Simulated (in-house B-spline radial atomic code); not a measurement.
# Th⁴²⁺: excited configurations

Wanted: excitation energies of Th⁴²⁺ as differences of total energies (ΔSCF).

Program: in-house B-spline radial atomic code version 1. Level of theory: Dirac-Hartree-Fock, average of configuration, Fermi nucleus, basis-set limit. These are calculated values, not measurements, unless marked.

### Step 1. Starting point

```
element       : thorium (Z = 90)
charge        : +42
electrons     : 48
configuration : [Kr] 4d10 4f2
Hamiltonian   : Dirac-Coulomb
nucleus       : Fermi, rms radius 5.785 fm
```

Outer shells as boxes (Hund's rule):

[Kr] 4d10 4f2
```
[Kr] core
4d [↑↓][↑↓][↑↓][↑↓][↑↓]
4f [↑ ][↑ ][  ][  ][  ][  ][  ]
```

The boxes draw the filling by Hund's rule, which heavy ions in jj coupling don't follow; these runs average over all states of the configuration.

Input settings:

```ini
Z = 90
electrons = 48.0
configuration = [Kr] 4d10 4f2
hamiltonian = dirac
method = hf
spin_polarised = False
nucleus = fermi
rms_radius = 5.7848
mass_number = 232
atomic_mass = 232.038053606
speed_of_light = 137.035999084
```

The reference is known from an earlier run: -25436.966389 hartree in all. Up to eight levels, counted from the top:

```
orbital  occupation  energy (eV)  <r> (bohr)
  3d5/2           6     -5145.83      0.1428
  4s1/2           2     -2958.80      0.3149
  4p1/2           2     -2799.61      0.3115
  4p3/2           4     -2557.37      0.3389
  4d3/2           4     -2302.88      0.3293
  4d5/2           6     -2254.86      0.3373
  4f5/2    0.857143     -1967.35      0.3094
  4f7/2     1.14286     -1953.83      0.3128
```

### Step 2. Run with [Kr] 4d9 4f2 6d1

Settings: those of step 1 with these lines changed.

```diff
@@ -2,3 +2,3 @@
 electrons = 48.0
-configuration = [Kr] 4d10 4f2
+configuration = [Kr] 4d9 4f2 6d1
 hamiltonian = dirac
```

From the run's result record (rounded, not every field):

```text
{
  "status": "converged",
  "iterations": 8,
  "energy [hartree]": {"total": -25384.93307, "kinetic": 30900.5503096, "nuclear": -61920.6200153, "coulomb": 6004.18584988, "exact_exchange": -369.049214163},
  "breit [hartree]": {"gaunt": 38.16657, "retardation": -3.999044, "frequency_dependence": -0.902071},
  "qed [hartree]": {"self_energy": 30.8041, "uehling": -7.426117, "wichmann_kroll": 0.3854666},
  "recoil [hartree]": 0.03559438,
  "total_with_corrections [hartree]": -25327.8685746,
  "orbitals [hartree, bohr; first row names the columns]": [
    ["name", "occ", "eps", "<r>"],
    ["1s1/2", 2.0, -4126.1733, 0.014104],
    ["2s1/2", 2.0, -826.23642, 0.058443],
    ["2p1/2", 2.0, -797.59054, 0.047524],
    ["2p3/2", 4.0, -671.28259, 0.057434],
    ["3s1/2", 2.0, -259.62358, 0.15102],
    ["3p1/2", 2.0, -246.77202, 0.14212],
    ["3p3/2", 4.0, -217.09866, 0.15932],
    ["3d3/2", 4.0, -196.9005, 0.13778],
    ["3d5/2", 6.0, -190.85833, 0.14289],
    ["4s1/2", 2.0, -110.00501, 0.31392],
    ["4p1/2", 2.0, -104.13331, 0.31046],
    ["4p3/2", 4.0, -95.158448, 0.33758],
    ["4d3/2", 3.6, -85.923972, 0.32745],
    ["4d5/2", 5.4, -84.141351, 0.33529],
    ["4f5/2", 0.85714, -73.618373, 0.30721],
    ["4f7/2", 1.1429, -73.1145, 0.31057],
    ["6d3/2", 0.4, -31.683714, 0.95682],
    ["6d5/2", 0.6, -31.322276, 0.96857]
  ],
  "sum_r [bohr^k]": {"-1": 688.1306, "1": 10.27249, "2": 3.834096},
  "energy_minus_base [hartree]": 52.0333192,
  "energy_minus_base_with_corrections [hartree]": 51.9852539
}
```

Wall time 0.57 s (1 thread, shared host).

energy_minus_base is the energy less that of the reference run.

### Step 3. Run with [Kr] 4d9 4f2 5s1

Settings: those of step 2 with these lines changed.

```diff
@@ -2,3 +2,3 @@
 electrons = 48.0
-configuration = [Kr] 4d9 4f2 6d1
+configuration = [Kr] 4d9 4f2 5s1
 hamiltonian = dirac
```

From the record:

```text
{
  "status": "converged",
  "iterations": 8,
  "energy [hartree]": {"total": -25411.6468474, "kinetic": 30938.9848061, "nuclear": -62018.227258, "coulomb": 6037.2386829, "exact_exchange": -369.643078451},
  "breit [hartree]": {"gaunt": 38.20658, "retardation": -4.003175, "frequency_dependence": -0.901052},
  "qed [hartree]": {"self_energy": 30.8556, "uehling": -7.43868, "wichmann_kroll": 0.3860836},
  "recoil [hartree]": 0.03564102,
  "total_with_corrections [hartree]": -25354.5058424,
  "orbitals [hartree, bohr; first row names the columns]": [
    ["name", "occ", "eps", "<r>"],
    ["1s1/2", 2.0, -4125.2973, 0.014104],
    ["2s1/2", 2.0, -825.48321, 0.058443],
    ["2p1/2", 2.0, -796.80045, 0.047526],
    ["2p3/2", 4.0, -670.50788, 0.057436],
    ["3s1/2", 2.0, -258.93618, 0.15101],
    ["3p1/2", 2.0, -246.05582, 0.14213],
    ["3p3/2", 4.0, -216.39047, 0.15934],
    ["3d3/2", 4.0, -196.17712, 0.13781],
    ["3d5/2", 6.0, -190.1374, 0.14292],
    ["4s1/2", 2.0, -109.42644, 0.31403],
    ["4p1/2", 2.0, -103.51168, 0.31069],
    ["4p3/2", 4.0, -94.554296, 0.33799],
    ["4d3/2", 3.6, -85.300784, 0.3279],
    ["4d5/2", 5.4, -83.523276, 0.33578],
    ["4f5/2", 0.85714, -72.980916, 0.3077],
    ["4f7/2", 1.1429, -72.478952, 0.31108],
    ["5s1/2", 1.0, -58.188865, 0.56175]
  ],
  "sum_r [bohr^k]": {"-1": 689.2153, "1": 9.878342, "2": 3.148546},
  "energy_minus_base [hartree]": 25.3195417,
  "energy_minus_base_with_corrections [hartree]": 25.3479861
}
```

Run time: 0.49 s. Hardware: 1 thread, shared host.

### Step 4. [Kr] 4d9 4f2 8f1

Settings: those of step 3 with these lines changed.

```diff
@@ -2,3 +2,3 @@
 electrons = 48.0
-configuration = [Kr] 4d9 4f2 5s1
+configuration = [Kr] 4d9 4f2 8f1
 hamiltonian = dirac
```

From the record:

```text
{
  "status": "converged",
  "iterations": 8,
  "energy [hartree]": {"total": -25369.1850228, "kinetic": 30884.4542944, "nuclear": -61861.8165071, "coulomb": 5977.05567697, "exact_exchange": -368.878487005},
  "breit [hartree]": {"gaunt": 38.152, "retardation": -3.996407, "frequency_dependence": -0.9020953},
  "qed [hartree]": {"self_energy": 30.80446, "uehling": -7.426279, "wichmann_kroll": 0.385475},
  "recoil [hartree]": 0.03558002,
  "total_with_corrections [hartree]": -25312.1322889,
  "orbitals [hartree, bohr; first row names the columns]": [
    ["name", "occ", "eps", "<r>"],
    ["1s1/2", 2.0, -4126.8302, 0.014104],
    ["2s1/2", 2.0, -826.87463, 0.058441],
    ["2p1/2", 2.0, -798.23457, 0.047523],
    ["2p3/2", 4.0, -671.92048, 0.057432],
    ["3s1/2", 2.0, -260.20662, 0.151],
    ["3p1/2", 2.0, -247.35953, 0.1421],
    ["3p3/2", 4.0, -217.67855, 0.1593],
    ["3d3/2", 4.0, -197.48981, 0.13776],
    ["3d5/2", 6.0, -191.44506, 0.14287],
    ["4s1/2", 2.0, -110.53571, 0.31382],
    ["4p1/2", 2.0, -104.66449, 0.31035],
    ["4p3/2", 4.0, -95.682574, 0.33744],
    ["4d3/2", 3.6, -86.448371, 0.32731],
    ["4d5/2", 5.4, -84.663602, 0.33513],
    ["4f5/2", 0.85714, -74.150999, 0.30695],
    ["4f7/2", 1.1429, -73.646176, 0.3103],
    ["8f5/2", 0.42857, -15.742118, 1.9104],
    ["8f7/2", 0.57143, -15.699349, 1.9161]
  ],
  "sum_r [bohr^k]": {"-1": 687.4772, "1": 11.21906, "2": 6.913388},
  "energy_minus_base [hartree]": 67.7813664,
  "energy_minus_base_with_corrections [hartree]": 67.7215396
}
```

Run time: 0.62 s. Hardware: 1 thread, shared host.

### Step 5. Configuration [Kr] 4d10 4f1 7d1

Settings: those of step 4 with these lines changed.

```diff
@@ -2,3 +2,3 @@
 electrons = 48.0
-configuration = [Kr] 4d9 4f2 8f1
+configuration = [Kr] 4d10 4f1 7d1
 hamiltonian = dirac
```

From the record:

```text
{
  "status": "converged",
  "iterations": 8,
  "energy [hartree]": {"total": -25387.4129784, "kinetic": 30905.051384, "nuclear": -61909.1694984, "coulomb": 5988.57012225, "exact_exchange": -371.864986283},
  "breit [hartree]": {"gaunt": 38.22183, "retardation": -4.005838, "frequency_dependence": -0.9024304},
  "qed [hartree]": {"self_energy": 30.8054, "uehling": -7.425889, "wichmann_kroll": 0.3854551},
  "recoil [hartree]": 0.03561824,
  "total_with_corrections [hartree]": -25330.2988345,
  "orbitals [hartree, bohr; first row names the columns]": [
    ["name", "occ", "eps", "<r>"],
    ["1s1/2", 2.0, -4126.2973, 0.014104],
    ["2s1/2", 2.0, -826.47804, 0.058451],
    ["2p1/2", 2.0, -797.79879, 0.047532],
    ["2p3/2", 4.0, -671.52635, 0.057445],
    ["3s1/2", 2.0, -260.11326, 0.15104],
    ["3p1/2", 2.0, -247.24397, 0.14214],
    ["3p3/2", 4.0, -217.58331, 0.15934],
    ["3d3/2", 4.0, -197.36047, 0.13763],
    ["3d5/2", 6.0, -191.32613, 0.14272],
    ["4s1/2", 2.0, -110.47228, 0.3137],
    ["4p1/2", 2.0, -104.62335, 0.31021],
    ["4p3/2", 4.0, -95.625124, 0.33724],
    ["4d3/2", 4.0, -86.285767, 0.32733],
    ["4d5/2", 6.0, -84.496678, 0.33517],
    ["4f5/2", 0.42857, -74.105836, 0.30667],
    ["4f7/2", 0.57143, -73.598637, 0.31003],
    ["7d3/2", 0.4, -22.506012, 1.3703],
    ["7d5/2", 0.6, -22.290663, 1.3841]
  ],
  "sum_r [bohr^k]": {"-1": 688.0033, "1": 10.7048, "2": 4.934706},
  "energy_minus_base [hartree]": 49.5534108,
  "energy_minus_base_with_corrections [hartree]": 49.554994
}
```

It took 0.56 s on 1 thread, shared host.

### Step 6. Configuration [Kr] 4d9 4f2 5f1

Settings: those of step 5 with these lines changed.

```diff
@@ -2,3 +2,3 @@
 electrons = 48.0
-configuration = [Kr] 4d10 4f1 7d1
+configuration = [Kr] 4d9 4f2 5f1
 hamiltonian = dirac
```

From the record:

```text
{
  "status": "converged",
  "iterations": 8,
  "energy [hartree]": {"total": -25396.0885352, "kinetic": 30911.0140028, "nuclear": -61968.4627467, "coulomb": 6030.5914743, "exact_exchange": -369.231265581},
  "breit [hartree]": {"gaunt": 38.15868, "retardation": -3.998312, "frequency_dependence": -0.9018814},
  "qed [hartree]": {"self_energy": 30.80296, "uehling": -7.426036, "wichmann_kroll": 0.3854623},
  "recoil [hartree]": 0.03558472,
  "total_with_corrections [hartree]": -25339.0320811,
  "orbitals [hartree, bohr; first row names the columns]": [
    ["name", "occ", "eps", "<r>"],
    ["1s1/2", 2.0, -4125.6389, 0.014104],
    ["2s1/2", 2.0, -825.66585, 0.058441],
    ["2p1/2", 2.0, -797.02955, 0.047523],
    ["2p3/2", 4.0, -670.71198, 0.057431],
    ["3s1/2", 2.0, -259.01834, 0.15103],
    ["3p1/2", 2.0, -246.16843, 0.14213],
    ["3p3/2", 4.0, -216.49909, 0.15934],
    ["3d3/2", 4.0, -196.29988, 0.1378],
    ["3d5/2", 6.0, -190.25747, 0.14291],
    ["4s1/2", 2.0, -109.48106, 0.31411],
    ["4p1/2", 2.0, -103.60801, 0.31068],
    ["4p3/2", 4.0, -94.649643, 0.33787],
    ["4d3/2", 3.6, -85.40797, 0.32784],
    ["4d5/2", 5.4, -83.629536, 0.3357],
    ["4f5/2", 0.85714, -73.098789, 0.30602],
    ["4f7/2", 1.1429, -72.596652, 0.30936],
    ["5f5/2", 0.42857, -42.737385, 0.61932],
    ["5f7/2", 0.57143, -42.547566, 0.62284]
  ],
  "sum_r [bohr^k]": {"-1": 688.6622, "1": 9.933426, "2": 3.229676},
  "energy_minus_base [hartree]": 40.877854,
  "energy_minus_base_with_corrections [hartree]": 40.8217474
}
```

Run time: 0.54 s. Hardware: 1 thread, shared host.

### Step 7. All configurations in order

| net move | configuration | energy above the reference (eV) | with Breit, QED, recoil (eV) | largest <r> (bohr) |
| --- | --- | --- | --- | --- |
| 4d → 5s | [Kr] 4d9 4f2 5s1 | 688.98 | 689.75 | 0.562 |
| 4d → 5f | [Kr] 4d9 4f2 5f1 | 1112.34 | 1110.82 | 0.623 |
| 4f → 7d | [Kr] 4d10 4f1 7d1 | 1348.42 | 1348.46 | 1.38 |
| 4d → 6d | [Kr] 4d9 4f2 6d1 | 1415.90 | 1414.59 | 0.969 |
| 4d → 8f | [Kr] 4d9 4f2 8f1 | 1844.42 | 1842.80 | 1.92 |

Quantum defects of the promoted electron, δ = n − ζ/√(−2ε) with ζ = 43 and ε its orbital energy in hartree:

| promotion | δ |
| --- | --- |
| 4d → 5s | 1.014 |
| 4d → 5f | 0.343 |
| 4f → 7d | 0.572 |
| 4d → 6d | 0.580 |
| 4d → 8f | 0.331 |

The energies run from 688.98 eV (4d → 5s) to 1844.42 eV (4d → 8f). Two partly filled shells share a symmetry and can mix in the average, which may lower the energy, for: 4d → 5f; 4d → 6d; 4d → 8f. These are averages over configurations, without correlation, not spectroscopic levels.
